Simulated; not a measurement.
# TaTiSi4: a trial structure relaxed, part 2 of 4

Aim: relax a trial structure of TaTiSi4 and see where it ends.

DFT PBE, scalar-relativistic, plane waves, PAW.

## (3) A loose first relaxation

input.yaml

```yaml
crystal:
  lattice:
    - [0.0, 4.24329128, 4.39311359]
    - [2.46250274, 0.0, 4.39311359]
    - [2.46250274, 4.24329128, 0.0]
  atoms:
    - { symbol: Ti, position: [0.5, 0.5, 0.5] }
    - { symbol: Ta, position: [0.75, 0.75, 0.75] }
    - { symbol: Si, position: [0.83743441, 0.16256559, 0.83743441] }
    - { symbol: Si, position: [0.16256559, 0.83743441, 0.16256559] }
    - { symbol: Si, position: [0.08743441, 0.41256559, 0.08743441] }
    - { symbol: Si, position: [0.41256559, 0.08743441, 0.41256559] }
basis:
  ecutwfc: 420
kpoints:
  mp_grid: { grid: [4, 4, 4] }
hamiltonian:
  xc: pbe
scf:
  occupations: { method: gaussian, width: 0.1 }
  lower_state_search: "off"
output:
  forces: true
  stress: true
  eigenvalues: true
relax:
  adjacent_minimum: "off"
  f_tol: 0.04
  max_steps: 70
  cell: { stress_tol: 0.4 }
```

The run is started by

```console
$ dft run input.yaml --threads 1 --pin off --max-ram 2560MiB --backend cpu --events-out ev --progress --plain --runs-dir out
```

What it wrote:

```text
Warning: RAYON_NUM_THREADS=1 ignored (pool sized by the plan → 1); use --threads N
Engine: dft, aarch64-unknown-linux-gnu
Pseudopotentials: kind: paw
Pseudopotential: Ti, paw, valence charge 12, recommended cutoff 420 eV (normal), Ti.paw
Pseudopotential: Ta, paw, valence charge 13, recommended cutoff 420 eV (normal), Ta.paw
Pseudopotential: Si, paw, valence charge 4, recommended cutoff 420 eV (normal), Si.paw
Functional definition: PBE
  parameter kappa = 0.804
  parameter beta = 0.06672455060314922
  exchange = pbe_x(kappa = kappa, mu = beta*pi^2/3)
  correlation = pbe_c(beta = beta)
Crystal: 6 atoms, lattice volume = 91.808 Å³
Basis set: ecut = 420 eV, 1809 PW (Γ), exchange–correlation on 90×72×72 points (8 copies of the dense FFT grid, shifted against one another)
Bands: 27, of which v1, the nominal top of the filled ones, is band 21 counted from 1 (20 counted from 0)
Symmetry: 4 space group operations
Space group: F222 (ITA 22), of the structure as read, at distance tolerance 4.5e-5 Å
k-points: 18 of 64 (time reversal used)
Non-local potential: Ti, projectors of the file, l = 0: 3, l = 1: 2, l = 2: 3, l = 3: 1
Non-local potential: Ta, projectors of the file, l = 0: 3, l = 1: 2, l = 2: 2, l = 3: 1
Non-local potential: Si, projectors of the file, l = 0: 2, l = 1: 2, l = 2: 2
PAW form: soft (Blöchl's): semilocal exchange-correlation on the pseudo side does not see the compensation charge
PAW one-centre angular grid: Ti, 590 points (default); XC on 64 Gauss nodes
PAW one-centre angular grid: Ta, 590 points (default); XC on 64 Gauss nodes
PAW one-centre angular grid: Si, 110 points (default); XC on 64 Gauss nodes
Initial density: superposition of atomic densities (neutral atoms: chi_scale 0, normalization atom), corrected by the library's trained network
Initial wavefunctions: pseudopotential atomic-orbital guess
Functional: x = pbe(κ = 0.804, μ = 0.2195149727645171), c = pbe(β = 0.06672455060314922)
SCF iter   1: F=—  HF=-14978.054658 eV  |F-HF|=—  |Δ(HF+E_count)|=         —  Δρ=6.46e-3  dr2=5.36e-2  ethr=1.77e-3  ⟨swp⟩=6.1  Hψ=2372  notcnv=0
preconditioner: auto → Kerker (q_TF=auto, 2.385 Å⁻¹)  [metal: Δε(μ)=0.084 eV  Ē_g=6.496 eV  σ=0.100 eV  W_gap=0.40  n_scr=16 (ndim 8)  ℏωp=19.4 eV  f_vac=0.000  D(μ)=2.72/eV (n_scr^D=16)]
SCF iter   2: F=—  HF=-14978.050404 eV  |F-HF|=—  |Δ(HF+E_count)|=   4.25e-3  Δρ=3.03e-3  dr2=1.11e-2  ethr=1.31e-4  ⟨swp⟩=1.1  Hψ=632  notcnv=0  defer=1
SCF iter   3: F=—  HF=-14978.049639 eV  |F-HF|=—  |Δ(HF+E_count)|=   7.65e-4  Δρ=5.49e-4  dr2=3.49e-4  ethr=2.71e-5  ⟨swp⟩=2.0  Hψ=501  notcnv=0  defer=1
SCF iter   4: F=—  HF=-14978.049620 eV  |F-HF|=—  |Δ(HF+E_count)|=   1.92e-5  Δρ=9.93e-5  dr2=8.92e-6  ethr=8.50e-7  ⟨swp⟩=2.2  Hψ=623  notcnv=0  defer=1
SCF iter   5: F=—  HF=-14978.049622 eV  |F-HF|=—  |Δ(HF+E_count)|=   1.67e-6  Δρ=2.02e-5  dr2=3.31e-7  ethr=2.18e-8  ⟨swp⟩=2.2  Hψ=684  notcnv=0  defer=1
SCF iter   6: F=-14978.049622 eV  HF=-14978.049622 eV  |F-HF|=5.14e-9  |Δ(HF+E_count)|=  3.40e-10  Δρ=3.78e-6  dr2=1.28e-8  ethr=2.44e-10  ⟨swp⟩=8.6  Hψ=2044  notcnv=0
SCF 1 converged in 6 iterations: F = -14978.049622 eV  dr2 = 1.28e-8
relax step   1: F+E_penalty+E_count = -14978.04962151 eV  Δ(F+E_penalty+E_count) = +0.000e0 eV  max|allowed force component| = 5.450e-1 eV/Å  Δτ_max = 0.0000 Å  P = -8.579 GPa  Ω = 91.808 Å³  (6 SCF iters, dr2 threshold 1.00e-7 eV, accepted)
Crystal: 6 atoms, lattice volume = 83.255 Å³
Basis set: ecut = 420 eV, 1617 PW (Γ), exchange–correlation on 90×72×72 points (8 copies of the dense FFT grid, shifted against one another)
Initial density: handed on by an earlier stage of this run
Initial wavefunctions: those handed on with the density
iter 1 solved again at ethr=1.01e-4 eV; its pass at ethr=3.10e-3 eV (dr2=4.14e-2 eV) is discarded
SCF iter   1: F=—  HF=-14978.199120 eV  |F-HF|=—  |Δ(HF+E_count)|=         —  Δρ=5.66e-3  dr2=3.98e-2  ethr=1.01e-4  ⟨swp⟩=1.1  Hψ=2647  notcnv=0
preconditioner: auto → Kerker (q_TF=auto, 2.424 Å⁻¹)  [metal: Δε(μ)=0.022 eV  Ē_g=7.012 eV  σ=0.100 eV  W_gap=0.12  n_scr=16 (ndim 8)  ℏωp=20.3 eV  f_vac=0.000  D(μ)=2.05/eV (n_scr^D=12)]
SCF iter   2: F=—  HF=-14978.190864 eV  |F-HF|=—  |Δ(HF+E_count)|=   8.26e-3  Δρ=3.30e-3  dr2=1.35e-2  ethr=9.70e-5  ⟨swp⟩=1.0  Hψ=486  notcnv=0
SCF iter   3: F=—  HF=-14978.186605 eV  |F-HF|=—  |Δ(HF+E_count)|=   4.26e-3  Δρ=4.14e-4  dr2=1.84e-4  ethr=3.29e-5  ⟨swp⟩=2.1  Hψ=683  notcnv=0
SCF iter   4: F=—  HF=-14978.186577 eV  |F-HF|=—  |Δ(HF+E_count)|=   2.83e-5  Δρ=7.53e-5  dr2=4.46e-6  ethr=4.49e-7  ⟨swp⟩=2.2  Hψ=740  notcnv=0
iter 5 did not close the SCF: its close was put off for the readings that it lacked (scf_convergence_deferred on its scf_iter line)
SCF iter   5: F=-14978.186576 eV  HF=-14978.186576 eV  |F-HF|=9.14e-8  |Δ(HF+E_count)|=   6.37e-7  Δρ=1.53e-5  dr2=1.94e-7  ethr=1.09e-8  ⟨swp⟩=2.1  Hψ=735  notcnv=0
SCF iter   6: F=-14978.186576 eV  HF=-14978.186576 eV  |F-HF|=2.95e-9  |Δ(HF+E_count)|=   2.03e-8  Δρ=3.15e-6  dr2=7.88e-9  ethr=4.72e-10  ⟨swp⟩=3.6  Hψ=2173  notcnv=0
SCF 2 converged in 6 iterations: F = -14978.186576 eV  dr2 = 7.88e-9
relax step   2: F+E_penalty+E_count = -14978.18657632 eV  Δ(F+E_penalty+E_count) = -1.370e-1 eV  max|allowed force component| = 2.807e-1 eV/Å  Δτ_max = 0.0554 Å  P = +6.237 GPa  Ω = 83.255 Å³  energy of the carried Pulay correction = +1.968e-3 eV  (6 SCF iters, dr2 threshold 6.00e-7 eV, accepted)
Crystal: 6 atoms, lattice volume = 86.600 Å³
Basis set: ecut = 420 eV, 1655 PW (Γ), exchange–correlation on 90×72×72 points (8 copies of the dense FFT grid, shifted against one another)
iter 1 solved again at ethr=2.80e-5 eV; its pass at ethr=3.10e-3 eV (dr2=1.15e-2 eV) is discarded
SCF iter   1: F=—  HF=-14978.253005 eV  |F-HF|=—  |Δ(HF+E_count)|=         —  Δρ=2.67e-3  dr2=1.14e-2  ethr=2.80e-5  ⟨swp⟩=1.0  Hψ=2867  notcnv=0
preconditioner: auto → Kerker (q_TF=auto, 2.409 Å⁻¹)  [metal: Δε(μ)=0.020 eV  Ē_g=6.836 eV  σ=0.100 eV  W_gap=0.11  n_scr=16 (ndim 8)  ℏωp=20.0 eV  f_vac=0.000  D(μ)=2.87/eV (n_scr^D=16)]
SCF iter   2: F=—  HF=-14978.250989 eV  |F-HF|=—  |Δ(HF+E_count)|=   2.02e-3  Δρ=1.46e-3  dr2=3.42e-3  ethr=2.79e-5  ⟨swp⟩=1.1  Hψ=487  notcnv=0
SCF iter   3: F=—  HF=-14978.249995 eV  |F-HF|=—  |Δ(HF+E_count)|=   9.94e-4  Δρ=2.14e-4  dr2=6.17e-5  ethr=8.33e-6  ⟨swp⟩=2.2  Hψ=652  notcnv=0
SCF iter   4: F=—  HF=-14978.249978 eV  |F-HF|=—  |Δ(HF+E_count)|=   1.77e-5  Δρ=5.20e-5  dr2=2.48e-6  ethr=1.51e-7  ⟨swp⟩=2.1  Hψ=700  notcnv=0
iter 5 did not close the SCF: its close was put off for the readings that it lacked (scf_convergence_deferred on its scf_iter line)
SCF iter   5: F=-14978.249977 eV  HF=-14978.249977 eV  |F-HF|=2.24e-8  |Δ(HF+E_count)|=   3.96e-7  Δρ=8.22e-6  dr2=6.06e-8  ethr=6.06e-9  ⟨swp⟩=2.5  Hψ=783  notcnv=0
SCF iter   6: F=-14978.249977 eV  HF=-14978.249977 eV  |F-HF|=1.76e-9  |Δ(HF+E_count)|=  1.18e-10  Δρ=1.80e-6  dr2=3.34e-9  ethr=1.48e-10  ⟨swp⟩=2.9  Hψ=1737  notcnv=0
SCF 3 converged in 6 iterations: F = -14978.249977 eV  dr2 = 3.34e-9
relax step   3: F+E_penalty+E_count = -14978.24997725 eV  Δ(F+E_penalty+E_count) = -6.340e-2 eV  max|allowed force component| = 1.367e-1 eV/Å  Δτ_max = 0.0185 Å  P = -0.419 GPa  Ω = 86.600 Å³  energy of the carried Pulay correction = +1.176e-3 eV  (6 SCF iters, dr2 threshold 6.00e-7 eV, accepted)
Crystal: 6 atoms, lattice volume = 86.370 Å³
Basis set: ecut = 420 eV, 1651 PW (Γ), exchange–correlation on 90×72×72 points (8 copies of the dense FFT grid, shifted against one another)
iter 1 solved again at ethr=1.88e-6 eV; its pass at ethr=3.10e-3 eV (dr2=7.71e-4 eV) is discarded
SCF iter   1: F=—  HF=-14978.253890 eV  |F-HF|=—  |Δ(HF+E_count)|=         —  Δρ=7.40e-4  dr2=8.41e-4  ethr=1.88e-6  ⟨swp⟩=2.0  Hψ=2473  notcnv=0
preconditioner: auto → Kerker (q_TF=auto, 2.410 Å⁻¹)  [metal: Δε(μ)=0.031 eV  Ē_g=6.840 eV  σ=0.100 eV  W_gap=0.18  n_scr=16 (ndim 8)  ℏωp=20.0 eV  f_vac=0.000  D(μ)=2.82/eV (n_scr^D=16)]
SCF iter   2: F=—  HF=-14978.253725 eV  |F-HF|=—  |Δ(HF+E_count)|=   1.65e-4  Δρ=4.22e-4  dr2=2.64e-4  ethr=1.88e-6  ⟨swp⟩=1.1  Hψ=487  notcnv=0
SCF iter   3: F=—  HF=-14978.253635 eV  |F-HF|=—  |Δ(HF+E_count)|=   9.00e-5  Δρ=5.56e-5  dr2=4.07e-6  ethr=6.45e-7  ⟨swp⟩=2.0  Hψ=673  notcnv=0
iter 4 did not close the SCF: its close was put off for the readings that it lacked (scf_convergence_deferred on its scf_iter line)
SCF iter   4: F=-14978.253634 eV  HF=-14978.253634 eV  |F-HF|=5.12e-8  |Δ(HF+E_count)|=   1.14e-6  Δρ=1.49e-5  dr2=1.63e-7  ethr=9.92e-9  ⟨swp⟩=2.0  Hψ=713  notcnv=0
iter 5 did not close the SCF: its close was put off for the readings that it lacked (scf_convergence_deferred on its scf_iter line)
SCF iter   5: F=-14978.253634 eV  HF=-14978.253634 eV  |F-HF|=2.52e-9  |Δ(HF+E_count)|=   1.22e-8  Δρ=2.86e-6  dr2=5.88e-9  ethr=3.97e-10  ⟨swp⟩=2.6  Hψ=733  notcnv=0
SCF iter   6: F=-14978.253634 eV  HF=-14978.253634 eV  |F-HF|=1.15e-10  |Δ(HF+E_count)|=   1.23e-9  Δρ=4.30e-7  dr2=2.20e-10  ethr=1.43e-11  ⟨swp⟩=1.3  Hψ=1359  notcnv=0
SCF 4 converged in 6 iterations: F = -14978.253634 eV  dr2 = 2.20e-10
relax step   4: F+E_penalty+E_count = -14978.25363413 eV  Δ(F+E_penalty+E_count) = -3.657e-3 eV  max|allowed force component| = 5.046e-2 eV/Å  Δτ_max = 0.0100 Å  P = +0.018 GPa  Ω = 86.370 Å³  energy of the carried Pulay correction = +1.229e-3 eV  (6 SCF iters, dr2 threshold 6.00e-7 eV, accepted)
Crystal: 6 atoms, lattice volume = 86.374 Å³
iter 1 solved again at ethr=2.22e-6 eV; its pass at ethr=3.10e-3 eV (dr2=9.12e-4 eV) is discarded
SCF iter   1: F=—  HF=-14978.254955 eV  |F-HF|=—  |Δ(HF+E_count)|=         —  Δρ=8.56e-4  dr2=1.02e-3  ethr=2.22e-6  ⟨swp⟩=2.0  Hψ=2488  notcnv=0
preconditioner: auto → Kerker (q_TF=auto, 2.410 Å⁻¹)  [metal: Δε(μ)=0.027 eV  Ē_g=6.834 eV  σ=0.100 eV  W_gap=0.15  n_scr=16 (ndim 8)  ℏωp=20.0 eV  f_vac=0.000  D(μ)=2.55/eV (n_scr^D=16)]
SCF iter   2: F=—  HF=-14978.254746 eV  |F-HF|=—  |Δ(HF+E_count)|=   2.09e-4  Δρ=4.84e-4  dr2=3.20e-4  ethr=2.22e-6  ⟨swp⟩=1.1  Hψ=487  notcnv=0
SCF iter   3: F=—  HF=-14978.254647 eV  |F-HF|=—  |Δ(HF+E_count)|=   9.91e-5  Δρ=5.90e-5  dr2=4.15e-6  ethr=7.80e-7  ⟨swp⟩=2.1  Hψ=671  notcnv=0
iter 4 did not close the SCF: its close was put off for the readings that it lacked (scf_convergence_deferred on its scf_iter line)
SCF iter   4: F=-14978.254646 eV  HF=-14978.254646 eV  |F-HF|=3.19e-8  |Δ(HF+E_count)|=   1.28e-6  Δρ=1.55e-5  dr2=1.53e-7  ethr=1.01e-8  ⟨swp⟩=2.0  Hψ=710  notcnv=0
iter 5 did not close the SCF: its close was put off for the readings that it lacked (scf_convergence_deferred on its scf_iter line)
SCF iter   5: F=-14978.254646 eV  HF=-14978.254646 eV  |F-HF|=2.44e-9  |Δ(HF+E_count)|=   1.40e-9  Δρ=3.08e-6  dr2=6.21e-9  ethr=3.74e-10  ⟨swp⟩=2.9  Hψ=830  notcnv=0
SCF iter   6: F=-14978.254646 eV  HF=-14978.254646 eV  |F-HF|=1.69e-10  |Δ(HF+E_count)|=   1.16e-9  Δρ=5.28e-7  dr2=3.11e-10  ethr=1.51e-11  ⟨swp⟩=1.0  Hψ=1400  notcnv=0
SCF 5 converged in 6 iterations: F = -14978.254646 eV  dr2 = 3.11e-10
relax step   5: F+E_penalty+E_count = -14978.25464582 eV  Δ(F+E_penalty+E_count) = -1.012e-3 eV  max|allowed force component| = 9.464e-3 eV/Å  Δτ_max = 0.0057 Å  P = -0.057 GPa  Ω = 86.374 Å³  energy of the carried Pulay correction = +1.228e-3 eV  (6 SCF iters, dr2 threshold 5.86e-7 eV, accepted)
Basis set: ecut = 420 eV, 1651 PW (Γ), exchange–correlation on 90×72×64 points (8 copies of the dense FFT grid, shifted against one another)
Initial wavefunctions: pseudopotential atomic-orbital guess (no wavefunctions were taken with the density)
iter 1 solved again at ethr=2.10e-7 eV; its pass at ethr=3.10e-3 eV (dr2=8.61e-5 eV) is discarded
SCF iter   1: F=—  HF=-14978.253716 eV  |F-HF|=—  |Δ(HF+E_count)|=         —  Δρ=6.24e-5  dr2=3.71e-7  ethr=2.10e-7  ⟨swp⟩=3.1  Hψ=3552  notcnv=0
preconditioner: auto → Kerker (q_TF=auto, 2.410 Å⁻¹)  [metal: Δε(μ)=0.028 eV  Ē_g=6.832 eV  σ=0.100 eV  W_gap=0.16  n_scr=16 (ndim 8)  ℏωp=20.0 eV  f_vac=0.000  D(μ)=2.53/eV (n_scr^D=16)]
SCF iter   2: F=—  HF=-14978.253713 eV  |F-HF|=—  |Δ(HF+E_count)|=   3.03e-6  Δρ=3.28e-5  dr2=1.01e-7  ethr=9.04e-10  ⟨swp⟩=2.2  Hψ=821  notcnv=0
iter 3 did not close the SCF: its close was put off for the readings that it lacked (scf_convergence_deferred on its scf_iter line)
SCF iter   3: F=-14978.253713 eV  HF=-14978.253713 eV  |F-HF|=1.39e-9  |Δ(HF+E_count)|=   2.92e-7  Δρ=2.17e-6  dr2=8.20e-10  ethr=2.46e-10  ⟨swp⟩=2.0  Hψ=838  notcnv=0
iter 4 did not close the SCF: its close was put off for the readings that it lacked (scf_convergence_deferred on its scf_iter line)
SCF iter   4: F=-14978.253713 eV  HF=-14978.253713 eV  |F-HF|=1.46e-11  |Δ(HF+E_count)|=   1.57e-9  Δρ=4.38e-7  dr2=1.11e-10  ethr=2.00e-12  ⟨swp⟩=2.1  Hψ=828  notcnv=0
iter 5 did not close the SCF: its close was put off for the readings that it lacked (scf_convergence_deferred on its scf_iter line)
SCF iter   5: F=-14978.253713 eV  HF=-14978.253713 eV  |F-HF|=3.64e-12  |Δ(HF+E_count)|=  2.55e-11  Δρ=6.46e-8  dr2=4.30e-12  ethr=1.00e-12  ⟨swp⟩=1.0  Hψ=486  notcnv=0
SCF iter   6: F=-14978.253713 eV  HF=-14978.253713 eV  |F-HF|=7.28e-12  |Δ(HF+E_count)|=  7.28e-12  Δρ=1.02e-8  dr2=8.91e-14  ethr=1.00e-12  ⟨swp⟩=1.6  Hψ=1159  notcnv=0
SCF 6 converged in 6 iterations: F = -14978.253713 eV  dr2 = 8.91e-14
relax step   6: F+E_penalty+E_count = -14978.25371332 eV  Δ(F+E_penalty+E_count) = +9.325e-4 eV  max|allowed force component| = 9.672e-3 eV/Å  Δτ_max = 0.0000 Å  P = -0.072 GPa  Ω = 86.374 Å³  stress off target by 1.78e-1 GPa  SCF on the basis re-selected at this cell (its energy is not comparable with the rows above)  (6 SCF iters)
basis re-selected at this cell: Δ(F+E_penalty+E_count) = +9.325e-4 eV, ΔP = -0.015 GPa vs the last step (what re-selecting the basis moved, of the pressure what is left beyond the Pulay correction that the steps carried, after the strain that the cell walked since its last selection, with what the two solves' SCF thresholds leave and, on support functions, any second-order correction that the steps lacked; it is no measure of the basis error at this ecutwfc). The dense FFT grid was sized anew with the basis: this SCF ran on 45×36×32 points, the steps before it on 45×36×36, so part of this shift can come from that change (see relax.cell in the input reference). This SCF's stress stands 1.78e-1 GPa from its target on what of the cell is left free (relax.cell.stress_tol is 4.00e-1 GPa) and its largest allowed force component is 9.67e-3 eV/Å (relax.f_tol is 4.00e-2 eV/Å): within both
SCF converged after 6 iterations
Free energy (F): -14978.253713 eV
Harris-Foulkes:  -14978.253713 eV  (|F-HF|=7.28e-12)
Internal energy: -14978.241040 eV  (E = F + TS)
E sigma→0 (E₀):  -14978.247377 eV
Entropy (-TS):   -0.012673 eV (-2.112 meV/atom)
Fermi energy:    13.951286 eV
--- Per-component energies (eV) ---
  E_band       = -199.465266
  E_kinetic    = 812.371435
  E_local      = -1801.307562  (includes V_loc(G=0)·N_el)
  E_nonlocal   = 123.699820
  E_hartree    = 741.650776
  E_xc         = -543.896342
  E_vxc        = -522.843410  (∫ρ·V_xc dr)
  E_paw        = -11495.536326  (= ΣΔE_a)
  E_vpaw       = -294.687421  (= ΣTr[D̂ρ^β])
  E_aug_tail   = 0.000312  (compensation charges beyond the density's cutoff)
  E_ewald      = -2815.223154
  E_smearing   = -0.012673  (= −TS)
  E_closure    = 0.000000  (closes the sum)
  Σ components = -14978.253713   (vs F -14978.253713, Δ=0.00e0)
--- Forces (eV/Å), atoms counted from 1 ---
  atom   1  Ti    -0.00000000     0.00000000     0.00000000
  atom   2  Ta     0.00000000     0.00000000     0.00000000
  atom   3  Si     0.00000000     0.00967156    -0.00000000
  atom   4  Si    -0.00000000    -0.00967156     0.00000000
  atom   5  Si     0.00000000     0.00272555    -0.00000000
  atom   6  Si    -0.00000000    -0.00272555     0.00000000
  max |Σ_I F_I| component: 1.18e-16 eV/Å
--- Stress (GPa, compression-positive) ---
       -0.172511       0.000000       0.000000
        0.000000       0.133270       0.000000
        0.000000       0.000000      -0.177945
  P = ⅓ Tr σ = -0.0724 GPa (-0.724 kbar)
--- Band table (eV; the first three rows and the last of 18) ---
  k-point 0: bands = ["-53.7029", "-42.6772", "-20.3259", "-20.3251", "-20.2734", "-19.0340", "-19.0254", "-18.9241", "0.8113", "6.4227", "7.6562", "7.9601", "8.0125", "9.5304", "9.5596", "10.7295", "10.9830", "11.3366", "11.6147", "12.2862", "12.3039", "15.7374", "16.4446", "16.7644", "16.8605", "17.1864", "17.7150"]
  k-point 1: bands = ["-53.7028", "-42.6771", "-20.3275", "-20.3251", "-20.2772", "-19.0352", "-19.0266", "-18.9256", "1.4909", "5.7441", "6.0900", "7.6679", "8.4839", "9.3362", "10.1132", "10.6928", "11.4220", "11.7366", "12.1187", "12.3918", "12.7525", "14.9913", "16.1587", "16.2946", "16.5696", "16.6974", "17.4931"]
  k-point 2: bands = ["-53.7028", "-42.6771", "-20.3292", "-20.3252", "-20.2810", "-19.0365", "-19.0274", "-18.9271", "2.8992", "3.9492", "5.6412", "7.5577", "8.4030", "8.6529", "10.3505", "10.9709", "11.0988", "12.0552", "13.2107", "13.4797", "14.3368", "14.8548", "14.9287", "15.9151", "16.1076", "16.4300", "16.9662"]
  k-point 17: bands = ["-53.7028", "-42.6771", "-20.3261", "-20.3239", "-20.2765", "-19.0354", "-19.0341", "-18.9228", "2.5733", "2.8992", "8.3060", "8.3539", "8.5056", "8.5164", "9.9579", "10.3613", "11.5449", "12.1489", "12.2223", "12.4611", "13.8287", "13.8960", "16.7422", "16.7424", "16.9131", "16.9169", "17.0016"]
--- Relaxed structure (5 steps of the walk, 5 accepted, 1 SCFs on fresh bases) ---
  F+E_penalty+E_count = -14978.25371332 eV   max|allowed force component| = 9.672e-3 eV/Å   (the final SCF, on the basis selected at the relaxed cell)
  cell:  # Å, volume = 86.3736 Å³
    - [0.0, 4.134643078320788, 4.3582441112065355]
    - [2.3966335747897016, 0.0, 4.3582441112065355]
    - [2.3966335747897016, 4.134643078320788, 0.0]
  atoms:
    - { symbol: Ti, position: [0.5000000000000001, 0.5000000000000001, 0.4999999999999999] }
    - { symbol: Ta, position: [0.7500000000000001, 0.7500000000000003, 0.7499999999999998] }
    - { symbol: Si, position: [0.8458763163368794, 0.1541236836631208, 0.8458763163368793] }
    - { symbol: Si, position: [0.1541236836631208, 0.8458763163368794, 0.15412368366312057] }
    - { symbol: Si, position: [0.08965454365057712, 0.410345456349423, 0.08965454365057701] }
    - { symbol: Si, position: [0.410345456349423, 0.08965454365057712, 0.4103454563494228] }
```

Wall time 33 s (1 thread of Arm Neoverse V2, shared host); peak memory 0.36 GiB.

The steps of the relaxation:

| step | E - E(step 1) (eV/cell) | largest force component (eV/Å) | pressure (GPa) | volume (Å³) |
| --- | --- | --- | --- | --- |
| 1 | 0.0000 | 0.5450 | -8.58 | 91.81 |
| 2 | -0.1370 | 0.2807 | 6.24 | 83.26 |
| 3 | -0.2004 | 0.1367 | -0.42 | 86.60 |
| 4 | -0.2040 | 0.0505 | 0.02 | 86.37 |
| 5 | -0.2050 | 0.0095 | -0.06 | 86.37 |
| 6 | -0.2041 | 0.0097 | -0.07 | 86.37 |

Step 1 is the start. Step 6 repeats the geometry before it on a plane-wave basis chosen anew for that cell, so its energy need not be comparable with the rows above.

Lengths and angles in the start's conventional setting:

|  | before | after | change |
| --- | --- | --- | --- |
| a (Å) | 4.925 | 4.793 | -2.7 % |
| b (Å) | 8.487 | 8.269 | -2.6 % |
| c (Å) | 8.786 | 8.716 | -0.8 % |
| volume (Å³/atom) | 15.30 | 14.40 | -5.9 % |
| shortest distance (Å) | 2.598 | 2.543 | -2.1 % |
| space group (0.01 Å) | F222 | F222 | same |

Forces and stress were held to the start's 4 operations: a distortion of lower symmetry was not tested.

## (4) Spin check on a coarse mesh

input.yaml

```yaml
crystal:
  lattice:
    - [0.0, 4.1346430783, 4.3582441112]
    - [2.3966335748, 0.0, 4.3582441112]
    - [2.3966335748, 4.1346430783, 0.0]
  atoms:
    - { symbol: Ti, position: [0.5, 0.5, 0.5], spin: 1.0 }
    - { symbol: Ta, position: [0.75, 0.75, 0.75] }
    - { symbol: Si, position: [0.8458763163, 0.1541236837, 0.8458763163] }
    - { symbol: Si, position: [0.1541236837, 0.8458763163, 0.1541236837] }
    - { symbol: Si, position: [0.0896545437, 0.4103454563, 0.0896545437] }
    - { symbol: Si, position: [0.4103454563, 0.0896545437, 0.4103454563] }
basis:
  ecutwfc: 420
kpoints:
  mp_grid: { grid: [4, 4, 4] }
hamiltonian:
  xc: pbe
scf:
  occupations: { method: gaussian, width: 0.1 }
  lower_state_search: "off"
output:
  forces: true
  stress: true
  eigenvalues: true
  populations: true
magnetization:
  spin_polarized: true
```

The run is started by

```console
$ dft run input.yaml --threads 1 --pin off --max-ram 2560MiB --backend cpu --events-out ev --progress --plain --runs-dir out
```

What it wrote (excerpt; [...] marks lines left out):

```text
[...]
SCF converged after 15 iterations
Magnetization: -0.0000 μB (20.5000 up, 20.5000 down)
Absolute magnetization: 0.0000 μB (∫|ρ↑−ρ↓|, with the PAW one-centre terms)
Spin contamination: 0.0000 ħ² per cell (⟨S²⟩ above its minimum at these occupations)
[...]
        0.000000       0.000000      -0.177968
  P = ⅓ Tr σ = -0.0724 GPa (-0.724 kbar)
--- Band table (eV; the first three rows and the last of 36) ---
[... band rows left out ...]
[...]
--- Löwdin populations: 6 sites ---
  site symbol       q [e]    m [muB]
     0     Ti     11.5879    -0.0000
     1     Ta     12.8932    -0.0000
     2     Si      4.0219     0.0000
     3     Si      4.0219     0.0000
     4     Si      4.0259     0.0000
     5     Si      4.0259     0.0000
  spilling = 0.010325 (of n_electrons = 41.000000)
```

Run time: 20 s. Hardware: 1 thread of Arm Neoverse V2, shared host; peak memory 0.38 GiB.

Per atom:

```csv
atom,Löwdin electrons
Ti1,11.59
Ta2,12.89
Si3,4.02
Si4,4.02
Si5,4.03
Si6,4.03
```

The Löwdin counts miss 0.42 of the 41 electrons, which the atomic orbitals do not span, so they are no charges.

The same cell is solved with trial moments on Ti. The largest site moment that stays is 0.00 μB and the cell's total 0.00 μB. The workflow keeps spin only above 0.25 μB on a site, so the next run goes without spin.

[end of part 2 of 4]
